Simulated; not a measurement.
# Ta2N: a N vacancy, part 2 of 3

Aim: put a N vacancy into a supercell of Ta2N (P-31m host), relax it, and see where its spin, its levels and any extra charge sit.

DFT PBE, scalar-relativistic, plane waves, PAW.

## (4) The neutral defect

The input, input.yaml:

```yaml
crystal:
  lattice:
    - [7.944858, 4.586966, 0.0]
    - [-7.944858, 4.586966, 0.0]
    - [0.0, 0.0, 9.878365]
  atoms:
    - { symbol: Ta, position: [0.1099492568, 0.555083221, 0.3750080404], spin: 0.2 }
    - { symbol: Ta, position: [0.1117920736, 0.5559113677, 0.8762084786] }
    - { symbol: Ta, position: [0.4481131907, 0.2233573407, 0.3763563663] }
    - { symbol: Ta, position: [0.4457253999, 0.2228957225, 0.8767748275] }
    - { symbol: Ta, position: [0.7791405001, 0.8914783541, 0.3764184529] }
    - { symbol: Ta, position: [0.7805459337, 0.8909170878, 0.8769063032] }
    - { symbol: Ta, position: [0.1116621854, 0.2232756174, 0.3746560449], spin: 0.2 }
    - { symbol: Ta, position: [0.1107631221, 0.2218225823, 0.8764811196] }
    - { symbol: Ta, position: [0.4416593254, 0.8849461321, 0.3762516275] }
    - { symbol: Ta, position: [0.443867787, 0.8877687525, 0.8766641423] }
    - { symbol: Ta, position: [0.7789262497, 0.5539904483, 0.3763709439] }
    - { symbol: Ta, position: [0.777006156, 0.5528441386, 0.8768973756] }
    - { symbol: Ta, position: [0.1097594094, 0.8913719591, 0.3762079875] }
    - { symbol: Ta, position: [0.1105323529, 0.8896423382, 0.8767954217] }
    - { symbol: Ta, position: [0.441742444, 0.5542525363, 0.3764162638] }
    - { symbol: Ta, position: [0.4425560276, 0.5565471878, 0.8767589857] }
    - { symbol: Ta, position: [0.7778583468, 0.2213183616, 0.3749760815], spin: 0.2 }
    - { symbol: Ta, position: [0.7777820535, 0.2228169589, 0.8762992473] }
    - { symbol: Ta, position: [0.2207161795, 0.1123551599, 0.1237662754] }
    - { symbol: Ta, position: [0.2194340769, 0.1104187955, 0.6231844232] }
    - { symbol: Ta, position: [0.5515917708, 0.7750721714, 0.1238385392] }
    - { symbol: Ta, position: [0.5543832525, 0.7772371102, 0.6233892091] }
    - { symbol: Ta, position: [0.8898752931, 0.4447175204, 0.125455348], spin: 0.2 }
    - { symbol: Ta, position: [0.8883163884, 0.4441801797, 0.6237826778] }
    - { symbol: Ta, position: [0.2217413858, 0.4434840195, 0.1252302681], spin: 0.2 }
    - { symbol: Ta, position: [0.2224262083, 0.4452673204, 0.6239894283] }
    - { symbol: Ta, position: [0.5581103584, 0.112434263, 0.12376994] }
    - { symbol: Ta, position: [0.5575202834, 0.1139932622, 0.6233611364] }
    - { symbol: Ta, position: [0.8898868536, 0.7814721716, 0.1237962303] }
    - { symbol: Ta, position: [0.889548197, 0.7790878715, 0.6234091227] }
    - { symbol: Ta, position: [0.2207790888, 0.7750489734, 0.1236912926] }
    - { symbol: Ta, position: [0.2231760108, 0.7760564192, 0.6233382724] }
    - { symbol: Ta, position: [0.5582050701, 0.4431292131, 0.1239231103] }
    - { symbol: Ta, position: [0.5561481727, 0.4439112942, 0.6234462981] }
    - { symbol: Ta, position: [0.8882831643, 0.1114667869, 0.1255391214], spin: 0.2 }
    - { symbol: Ta, position: [0.8894146106, 0.1112091489, 0.6236739938] }
    - { symbol: "N", position: [3.44294e-05, 0.3334184453, 0.7500717672] }
    - { symbol: "N", position: [0.3332138901, -2.93837e-05, 0.2492683897] }
    - { symbol: "N", position: [0.3333389413, 0.0001367606, 0.748248963] }
    - { symbol: "N", position: [0.6665936595, 0.6666576057, 0.2508557693] }
    - { symbol: "N", position: [0.6667374525, 0.6667173418, 0.7519096012] }
    - { symbol: "N", position: [-0.0001217297, 0.6699857978, 0.2500750335] }
    - { symbol: "N", position: [3.28343e-05, 0.6668784852, 0.7500675596] }
    - { symbol: "N", position: [0.3367624385, 0.3333646566, 0.2500318499] }
    - { symbol: "N", position: [0.3333900448, 0.3333427854, 0.7500953439] }
    - { symbol: "N", position: [0.6630530868, -0.003572214, 0.2501179154] }
    - { symbol: "N", position: [0.6667077548, 2.1792e-05, 0.7500643311] }
    - { symbol: "N", position: [0.0007780945, 0.0021194609, 9.83106e-05] }
    - { symbol: "N", position: [-0.000818312, 0.0013206409, 0.5000105187] }
    - { symbol: "N", position: [0.3312815198, 0.6655045594, -4.83637e-05] }
    - { symbol: "N", position: [0.3320455782, 0.6646174432, 0.5001723508] }
    - { symbol: "N", position: [0.667996375, 0.3324869726, 0.000103681] }
    - { symbol: "N", position: [0.6686691015, 0.3341675086, 0.5001702181] }
magnetization:
  spin_polarized: true
basis:
  ecutwfc: 420
  fft_grid_basis: typed
kpoints:
  mp_grid: { grid: [3, 3, 1] }
hamiltonian:
  xc: pbe
  pseudopotentials: { kind: paw }
scf:
  occupations: { method: gaussian, width: 0.05 }
output:
  forces: true
  stress: false
  eigenvalues: true
  bader: true
  write_density: true
  volumetric_format: npy
  populations: true
```

Command:

```bash
$ dft run input.yaml --threads 8 --pin off --max-ram 16384MiB --backend cpu --events-out ev --progress --plain --runs-dir out
```

Standard output:

```text
Warning: RAYON_NUM_THREADS=8 ignored (pool sized by the plan → 8); use --threads N
Engine: dft, aarch64-unknown-linux-gnu
Pseudopotentials: kind: paw
Pseudopotential: Ta, paw, valence charge 13, recommended cutoff 420 eV (normal), Ta.paw
Pseudopotential: N, paw, valence charge 5, recommended cutoff 420 eV (normal), N.paw
Functional definition: PBE
  parameter kappa = 0.804
  parameter beta = 0.06672455060314922
  exchange = pbe_x(kappa = kappa, mu = beta*pi^2/3)
  correlation = pbe_c(beta = beta)
Crystal: 53 atoms, lattice volume = 719.990 Å³
Basis set: ecut = 420 eV, 14121 PW (Γ), exchange–correlation on 128×128×144 points (8 copies of the dense FFT grid, shifted against one another)
Bands: 333, of which v1, the nominal top of the filled ones, is band 277 counted from 1 (276 counted from 0)
Symmetry: 1 space group operations
Space group: P1 (ITA 1), of the structure as read, at distance tolerance 9.0e-5 Å
Magnetic group: BNS 1.1 (UNI 1), of the structure as read, at distance tolerance 9.0e-5 Å
k-points: 5 of 9 (time reversal used)
Non-local potential: Ta, projectors of the file, l = 0: 3, l = 1: 2, l = 2: 2, l = 3: 1
Non-local potential: N, projectors of the file, l = 0: 2, l = 1: 2, l = 2: 1
PAW form: soft (Blöchl's): semilocal exchange-correlation on the pseudo side does not see the compensation charge
PAW one-centre angular grid: Ta, 590 points (default); XC on 64 Gauss nodes
PAW one-centre angular grid: N, 110 points (default); XC on 64 Gauss nodes
Initial density: superposition of atomic densities (chi_scale 0.1, normalization cell, long waves kept (reshape's long-wave potential 0.30 eV rms))
Starting moments: Σ|m| = 1.2 μB on 6 of 53 sites
Initial wavefunctions: pseudopotential atomic-orbital guess
Functional: x = pbe(κ = 0.804, μ = 0.2195149727645171), c = pbe(β = 0.06672455060314922)
SCF iter   1: F=—  HF=-364141.895933 eV  |F-HF|=—  |Δ(HF+E_count)|=         —  Δρ=2.51e-2 (↑2.44e-2 ↓2.51e-2)  dr2=6.10e1  dr2_m=2.58e-2  M=0.229 μB ∫|m|=0.288 μB  β_m=0.30  ethr=3.10e-3  ⟨swp⟩=6.2  Hψ=12431  notcnv=0  defer=131
Mixer restart at iter 1: flushing history
preconditioner: auto → Kerker (q_TF=auto, 2.611 Å⁻¹)  [metal: Δε(μ)=0.013 eV  Ē_g=7.830 eV  σ=0.050 eV  W_gap=0.14  n_scr=212 (ndim 8)  ℏωp=22.5 eV  f_vac=0.000  D(μ)=33.65/eV (n_scr^D=302)]
spin=Collinear: Kerker preconditioning applied to the charge; magnetization (m = ρ↑ − ρ↓) channel mixes plain (no charge-response kernel on spin).
SCF iter   2: F=—  HF=-364140.016104 eV  |F-HF|=—  |Δ(HF+E_count)|=    1.88e0  Δρ=1.95e-2 (↑1.89e-2 ↓1.95e-2)  dr2=3.99e1  dr2_m=1.35e-2  M=0.204 μB ∫|m|=0.253 μB  β_m=0.65  ethr=3.10e-3  ⟨swp⟩=1.0  Hψ=3830  notcnv=0  defer=239
[... 8 lines left out ...]
SCF iter  11: F=—  HF=-364135.219061 eV  |F-HF|=—  |Δ(HF+E_count)|=   1.51e-7  Δρ=1.27e-6 (↑1.27e-6 ↓1.14e-6)  dr2=5.01e-8  dr2_m=2.76e-9  M=0.001 μB ∫|m|=0.001 μB  β_m=0.97  ethr=2.12e-10  ⟨swp⟩=2.0  Hψ=4632  notcnv=0  defer=464
SCF iter  12: F=—  HF=-364135.219061 eV  |F-HF|=—  |Δ(HF+E_count)|=   2.04e-9  Δρ=6.10e-7 (↑6.10e-7 ↓5.35e-7)  dr2=2.62e-8  dr2_m=7.85e-10  M=0.001 μB ∫|m|=0.001 μB  β_m=0.99  ethr=9.06e-12  ⟨swp⟩=11.7  Hψ=14419  notcnv=0
SCF iter  13: F=-364135.219061 eV  HF=-364135.219061 eV  |F-HF|=1.22e-9  |Δ(HF+E_count)|=  2.33e-10  Δρ=2.57e-7 (↑2.51e-7 ↓2.57e-7)  dr2=1.66e-9  dr2_m=1.85e-10  M=0.000 μB ∫|m|=0.000 μB  ethr=4.73e-12  ⟨swp⟩=3.0  Hψ=6678  notcnv=0
SCF 1 converged in 13 iterations: F = -364135.219061 eV  dr2 = 1.66e-9
WARN: the starting moments were not kept: the SCF closed with an absolute magnetisation of 2.8e-4 μB, where they sum to 1.2 μB in size (6 sites). That is at most 0.1 of that sum. Measured as dr2_m measures the in/out step, that magnetisation stands 5.2e-10 eV from none, at or under the dr2_threshold of 1.0e-7 eV: it is no larger than a step whose dr2_m would equal this threshold. The system may hold no moment; this SCF shows only that its start led to no more than that. To try another start: raise the starting moments (crystal.atoms[].spin, magnetization.per_species, magnetization.initial_magnetization, or on a non-collinear deck that types none of these the spinor_matrix: blocks that start its atoms; where the total moment is fixed, keep their sum and leave initial_magnetization as it is; typed ones take the place of any that the run laid by itself, positive ones on a crystal's lanthanoids without a Hubbard term where scf.initial_density.shell_occupations: [] is typed) or, if the notice of its spin-set hold's release reads "site moments contracting" or "site moments show no strong build", lengthen the hold (scf.mixing.spin_hold: { on: { confirm: 4 } }). Each may lead to a state that holds a moment. A second SCF, from the converged charge density, with the starting moments and any scf.initial_density.shell_occupations laid on it anew, would have followed, and was not run: the deck does not ask for one (magnetization.retry_lost_moments is false, the default). To let it run, set magnetization.retry_lost_moments: true and run the deck again, where that key's refused combinations let it; where memory then withholds it, that run's warning says so.
SCF converged after 13 iterations
Magnetization: 0.0003 μB (276.5001 up, 276.4999 down)
Absolute magnetization: 0.0003 μB (∫|ρ↑−ρ↓|, with the PAW one-centre terms)
Spin contamination: 0.0000 ħ² per cell (⟨S²⟩ above its minimum at these occupations)
Per-site moments (μB) at R_I (Å): [(4.68723516113354e-6, 0.8887885009762114), (2.030797560920511e-6, 0.878450401840137), (3.0774214041669816e-6, 0.8814816008004717), (1.7398786039640392e-6, 0.8849896838052367), (2.4000929414911167e-6, 0.879579078197124), (2.7061705288955733e-6, 0.8791698090286071), (4.643030276404696e-6, 0.8888539977777273), (1.994718822165479e-6, 0.8787295312903525), (3.1072108299578345e-6, 0.8811207343684984), (1.7712142588015523e-6, 0.8848735113822602), (2.49491261607047e-6, 0.8794775126147605), (2.6852595619246954e-6, 0.8795409322874431), (3.067987870030089e-6, 0.8813743943559714), (1.771682975890656e-6, 0.8848184911566989), (2.3912664692402906e-6, 0.8800178527418222), (2.593318404063791e-6, 0.8791718605612391), (4.766136682166728e-6, 0.8887112979312538), (2.0643450326502576e-6, 0.878503013536242), (2.4640016961498925e-6, 0.8794795662385954), (2.680837573817794e-6, 0.879181115627583), (3.0823742290280736e-6, 0.8809925829951392), (1.7970423151749271e-6, 0.8849083381959622), (4.619726520787491e-6, 0.8886386774500512), (1.957385782576253e-6, 0.878568695037507), (4.735654257908528e-6, 0.8888515316905782), (2.036339002702085e-6, 0.8782493951553805), (2.3588917926639636e-6, 0.8797830666313446), (2.627984331688991e-6, 0.8790110339782681), (3.05300948565322e-6, 0.8814572788722649), (1.7198414047297975e-6, 0.8850465690588593), (2.4188846510189292e-6, 0.8799403533419048), (2.6143112911263296e-6, 0.8793184736503106), (3.0890147980782354e-6, 0.8811649641885002), (1.8123500121014594e-6, 0.8848469947327502), (4.698995320408208e-6, 0.8887557446625616), (1.981415184923079e-6, 0.8787099018531663), (-8.707147517145987e-7, 0.8916830867706305), (1.5964582338486903e-7, 0.8966509885194992), (-6.51082861697945e-8, 0.8935419330360319), (1.526170309522723e-7, 0.8965034862695467), (-7.418893388338937e-8, 0.893673300937072), (5.308678721093197e-8, 0.8886101618827873), (1.0906387108844904e-7, 0.8927483198502105), (3.97497171395307e-8, 0.8886429219861501), (9.882311488294998e-8, 0.8930559949142338), (3.829240017883225e-8, 0.8887266370409244), (8.232952110680538e-8, 0.8931528347688088), (-1.675402658316261e-7, 0.8787295312903525), (-1.658988267006644e-7, 0.8787099018531663), (-1.755469295261023e-7, 0.878450401840137), (-1.7673251242269933e-7, 0.8782493951553805), (-1.6130007374420264e-7, 0.878503013536242), (-1.8820097937187733e-7, 0.878568695037507)]
Free energy (F): -364135.219061 eV
Harris-Foulkes:  -364135.219061 eV  (|F-HF|=1.22e-9)
Internal energy: -364135.164065 eV  (E = F + TS)
E sigma→0 (E₀):  -364135.191563 eV
Entropy (-TS):   -0.054996 eV (-1.038 meV/atom)
Fermi energy:    19.622933 eV
--- Per-component energies (eV) ---
  E_band       = -3126.520963
  E_kinetic    = 15454.524572
  E_local      = -22010.405615  (includes V_loc(G=0)·N_el)
  E_nonlocal   = 1285.830500
  E_hartree    = 7615.371296
  E_xc         = -8913.545300
  E_vxc        = -8682.082201  (∫ρ·V_xc dr)
  E_paw        = -304449.382877  (= ΣΔE_a)
  E_vpaw       = -4405.138486  (= ΣTr[D̂ρ^β])
  E_aug_tail   = 0.007478  (compensation charges beyond the density's cutoff)
  E_ewald      = -53117.564120
  E_smearing   = -0.054996  (= −TS)
  E_closure    = 0.000000  (closes the sum)
  Σ components = -364135.219061   (vs F -364135.219061, Δ=0.00e0)
--- Forces (eV/Å), atoms counted from 1 ---
  atom   1  Ta     0.02168395     0.00838509     0.01718342
  atom   2  Ta     0.01173184     0.00982067    -0.00590923
  atom   3  Ta     0.01840408    -0.00054096     0.00648996
  atom   4  Ta     0.00148829     0.01343149     0.00217520
  atom   5  Ta    -0.01260568     0.00788340    -0.00643821
  atom   6  Ta    -0.00461660     0.00263879     0.00981440
  atom   7  Ta     0.00058633    -0.02578393     0.01592511
  atom   8  Ta     0.00144196    -0.01489591    -0.01289947
  atom   9  Ta    -0.00883656    -0.01116634     0.00961364
  atom  10  Ta     0.00963013    -0.01203930     0.01289304
  atom  11  Ta     0.00628246     0.00705897    -0.00260746
  atom  12  Ta    -0.00138895     0.00123393     0.01968876
  atom  13  Ta    -0.01401867     0.02156678     0.01474384
  atom  14  Ta    -0.01266191    -0.00302191    -0.00088368
  atom  15  Ta    -0.00629421    -0.01324767    -0.00093653
  atom  16  Ta     0.00894643    -0.00447183     0.01937780
  atom  17  Ta    -0.01908205     0.01606172     0.00926335
  atom  18  Ta    -0.01648038    -0.00130136    -0.00764815
  atom  19  Ta    -0.00879398     0.00618638     0.00554433
  atom  20  Ta     0.00222606     0.00506266    -0.00914892
  atom  21  Ta     0.01062012    -0.01049498    -0.00889175
  atom  22  Ta    -0.01128991    -0.00652030     0.00012211
  atom  23  Ta    -0.00926037    -0.01478281    -0.01361982
  atom  24  Ta     0.00217857    -0.01294558     0.00855596
  atom  25  Ta    -0.00847194     0.01417975    -0.02050625
  atom  26  Ta    -0.00550563     0.00541318     0.00357156
  atom  27  Ta     0.01513407     0.00550870    -0.00034034
  atom  28  Ta     0.00462743     0.00010315    -0.01244904
  atom  29  Ta    -0.01004883     0.00423523    -0.00649799
  atom  30  Ta    -0.00910008     0.01227633    -0.00593769
  atom  31  Ta     0.00261668    -0.00999679     0.00284167
  atom  32  Ta    -0.00038660    -0.00987046    -0.01606016
  atom  33  Ta    -0.00227535     0.01594029    -0.01345367
  atom  34  Ta     0.01722710    -0.00160782    -0.00669578
  atom  35  Ta     0.02063803     0.00635647    -0.01383128
  atom  36  Ta     0.01726885    -0.00179244     0.01683346
  atom  37  N     -0.00141182    -0.00272571    -0.00129643
  atom  38  N      0.00362552     0.00230492     0.01663708
  atom  39  N     -0.00348621    -0.00216210    -0.00582396
  atom  40  N      0.00310177    -0.00209594    -0.01659861
  atom  41  N     -0.00441724     0.00323624     0.00888051
  atom  42  N     -0.00223824     0.00420211    -0.00453273
  atom  43  N      0.00005238    -0.00331246    -0.00005111
  atom  44  N      0.00526124     0.00112037     0.00065992
  atom  45  N     -0.00371485    -0.00215601     0.00394889
  atom  46  N      0.00277241    -0.00343698    -0.00153224
  atom  47  N     -0.00206264     0.00483600    -0.00486642
  atom  48  N     -0.00031726    -0.00147170     0.00401196
  atom  49  N     -0.00235913    -0.00068292    -0.00268730
  atom  50  N     -0.00330119    -0.00492652     0.00442655
  atom  51  N      0.00208952     0.00074026    -0.00651349
  atom  52  N     -0.00491963    -0.00015200    -0.00088027
  atom  53  N     -0.00028993    -0.00218001    -0.00366374
  max |Σ_I F_I| component: 8.04e-7 eV/Å
--- Band table (eV; the first three rows and the last of 10) ---
[... 4 lines left out ...]
--- Löwdin populations: 53 sites ---
  site symbol       q [e]    m [muB]
     0     Ta     12.6719     0.0000
     1     Ta     12.5802     0.0000
     2     Ta     12.5693     0.0000
     3     Ta     12.5787     0.0000
     4     Ta     12.5726     0.0000
     5     Ta     12.5703     0.0000
     6     Ta     12.6723     0.0000
     7     Ta     12.5803     0.0000
     8     Ta     12.5689     0.0000
     9     Ta     12.5790     0.0000
    10     Ta     12.5729     0.0000
    11     Ta     12.5702     0.0000
    12     Ta     12.5688     0.0000
    13     Ta     12.5791     0.0000
    14     Ta     12.5726     0.0000
    15     Ta     12.5701     0.0000
    16     Ta     12.6722     0.0000
    17     Ta     12.5802     0.0000
    18     Ta     12.5726     0.0000
    19     Ta     12.5703     0.0000
    20     Ta     12.5690     0.0000
    21     Ta     12.5788     0.0000
    22     Ta     12.6722     0.0000
    23     Ta     12.5804     0.0000
    24     Ta     12.6721     0.0000
    25     Ta     12.5802     0.0000
    26     Ta     12.5724     0.0000
    27     Ta     12.5702     0.0000
    28     Ta     12.5689     0.0000
    29     Ta     12.5787     0.0000
    30     Ta     12.5726     0.0000
    31     Ta     12.5702     0.0000
    32     Ta     12.5688     0.0000
    33     Ta     12.5789     0.0000
    34     Ta     12.6726     0.0000
    35     Ta     12.5804     0.0000
    36      N      5.6426    -0.0000
    37      N      5.6640     0.0000
    38      N      5.6585    -0.0000
    39      N      5.6640     0.0000
    40      N      5.6585    -0.0000
    41      N      5.6445     0.0000
    42      N      5.6519     0.0000
    43      N      5.6444     0.0000
    44      N      5.6520     0.0000
    45      N      5.6444     0.0000
    46      N      5.6520     0.0000
    47      N      5.6035    -0.0000
    48      N      5.6037    -0.0000
    49      N      5.6034    -0.0000
    50      N      5.6035    -0.0000
    51      N      5.6036    -0.0000
    52      N      5.6034    -0.0000
  spilling = 0.007130 (of n_electrons = 553.000000)
--- Bader charges: 53 sites ---
  site symbol  charge [e]  shift [e]    m [muB]
     0     Ta      0.6095     0.0002     0.0000
     1     Ta      0.8767     0.0000     0.0000
     2     Ta      0.9162     0.0001     0.0000
     3     Ta      0.8860     0.0002     0.0000
     4     Ta      0.9139     0.0001     0.0000
     5     Ta      0.9149     0.0001     0.0000
     6     Ta      0.6096     0.0002     0.0000
     7     Ta      0.8748     0.0001     0.0000
     8     Ta      0.9178     0.0001     0.0000
     9     Ta      0.8864     0.0002     0.0000
    10     Ta      0.9136     0.0001     0.0000
    11     Ta      0.9144     0.0001     0.0000
    12     Ta      0.9178     0.0001     0.0000
    13     Ta      0.8854     0.0002     0.0000
    14     Ta      0.9133     0.0001     0.0000
    15     Ta      0.9158     0.0001     0.0000
    16     Ta      0.6096     0.0002     0.0000
    17     Ta      0.8763     0.0000     0.0000
    18     Ta      0.9144     0.0001     0.0000
    19     Ta      0.9144     0.0001     0.0000
    20     Ta      0.9174     0.0001     0.0000
    21     Ta      0.8863     0.0002     0.0000
    22     Ta      0.6101     0.0002     0.0000
    23     Ta      0.8751     0.0001     0.0000
    24     Ta      0.6092     0.0002     0.0000
    25     Ta      0.8773     0.0000     0.0000
    26     Ta      0.9139     0.0001     0.0000
    27     Ta      0.9159     0.0001     0.0000
    28     Ta      0.9169     0.0001     0.0000
    29     Ta      0.8863     0.0002     0.0000
    30     Ta      0.9132     0.0001     0.0000
    31     Ta      0.9155     0.0001     0.0000
    32     Ta      0.9175     0.0001     0.0000
    33     Ta      0.8868     0.0002     0.0000
    34     Ta      0.6092     0.0002     0.0000
    35     Ta      0.8750     0.0001     0.0000
    36      N     -1.7951     0.0005     0.0000
    37      N     -1.7895     0.0009     0.0000
    38      N     -1.7910     0.0008     0.0000
    39      N     -1.7894     0.0009     0.0000
    40      N     -1.7910     0.0008     0.0000
    41      N     -1.8009     0.0004     0.0000
    42      N     -1.7931     0.0006     0.0000
    43      N     -1.8007     0.0004     0.0000
    44      N     -1.7931     0.0007     0.0000
    45      N     -1.8008     0.0004     0.0000
    46      N     -1.7932     0.0007     0.0000
    47      N     -1.8281     0.0004     0.0000
    48      N     -1.8281     0.0004     0.0000
    49      N     -1.8281     0.0004     0.0000
    50      N     -1.8282     0.0004     0.0000
    51      N     -1.8282     0.0004     0.0000
    52      N     -1.8280     0.0004     0.0000
  estimated error of the sums over rays = 8.0e-4 e
```

Wall time 3.7 min (8 threads of Arm Neoverse V2, shared host); peak memory 8.4 GiB.

Density of the defect cell less that of the perfect one in a lattice plane of the grid's cell (edges 9.17 and 9.88 Å, at 0.332 of the third edge), which holds N.

Ten even steps from ' ' (-3.53 e/Å³) to '@' (0.15 e/Å³):
```
@@@@@@@@@@@@@@@@@@@@@@@@@@@@@@@@@@@@@@@@@@@@
@@@@@@@@@@@@@@@@@@@@@@@@@@@@@@@@@@@@@@@@@@@@
@@@@@@@@@@@@@@@@@@@@@@@@@@@@@@@@@@@@@@@@@@@@
@@@@@@@@@@@@@@@@@@@@@@@@@@@@@@@@@@@@@@@@@@@@
@@@@@@@@@@@@@@@@@@@@@@@@@@@@@@@@@@@@@@@@@@@@
@@@@@@@@@@@@@@@@@@@@@@@@@@@@@@@@@@@@@@@@@@@@
@@@@@@@@@@@@@@@@@@@@@@@@@@@@@@@@@@@@@@@@@@@@
@@@@@@@@@@@@@@@@@@@@@@@@@@@@@@@@@@@@@@@@@@@@
@@@@@@@@@@@@@@@@@@@@@@@@@@@@@@@@@@@@@@@@@@@@
@@@@@@@@@@@@@@@@@@@@@@@@@@@@@@@@@@@@@@@@@@@@
@@@@@@@@@@@@@@@@@@@@@@@@@@@@@@@@@@@@@@@@@@@@
@@@@@@@@@@@@@@@@@@@@@@@@@@@@@@@@@@@@@@@@@@@@
%%@@@@@@@@@@@@@@@@@@@@@@@@@@@@@@@@@@@@@@@@@@
--**%%@@@@@@@@@@@@@@@@@@@@@@@@@@@@@@@@@@%%**
  ::%%@@@@@@@@@@@@@@@@@@@@@@@@@@@@@@@@@@%%::
--**%%@@@@@@@@@@@@@@@@@@@@@@@@@@@@@@@@@@%%**
%%@@@@@@@@@@@@@@@@@@@@@@@@@@@@@@@@@@@@@@@@@@
@@@@@@@@@@@@@@@@@@@@@@@@@@@@@@@@@@@@@@@@@@@@
@@@@@@@@@@@@@@@@@@@@@@@@@@@@@@@@@@@@@@@@@@@@
@@@@@@@@@@@@@@@@@@@@@@@@@@@@@@@@@@@@@@@@@@@@
```
Columns run along the first of these edges and rows up along the second, over one cell in 22 and 20 even steps from the bottom left corner. Atoms in the plane (fractional): N at (0.00, 0.75), N at (0.34, 0.25), N at (0.33, 0.75), N at (0.67, 0.00), N at (0.67, 0.50).

[end of part 2 of 3]
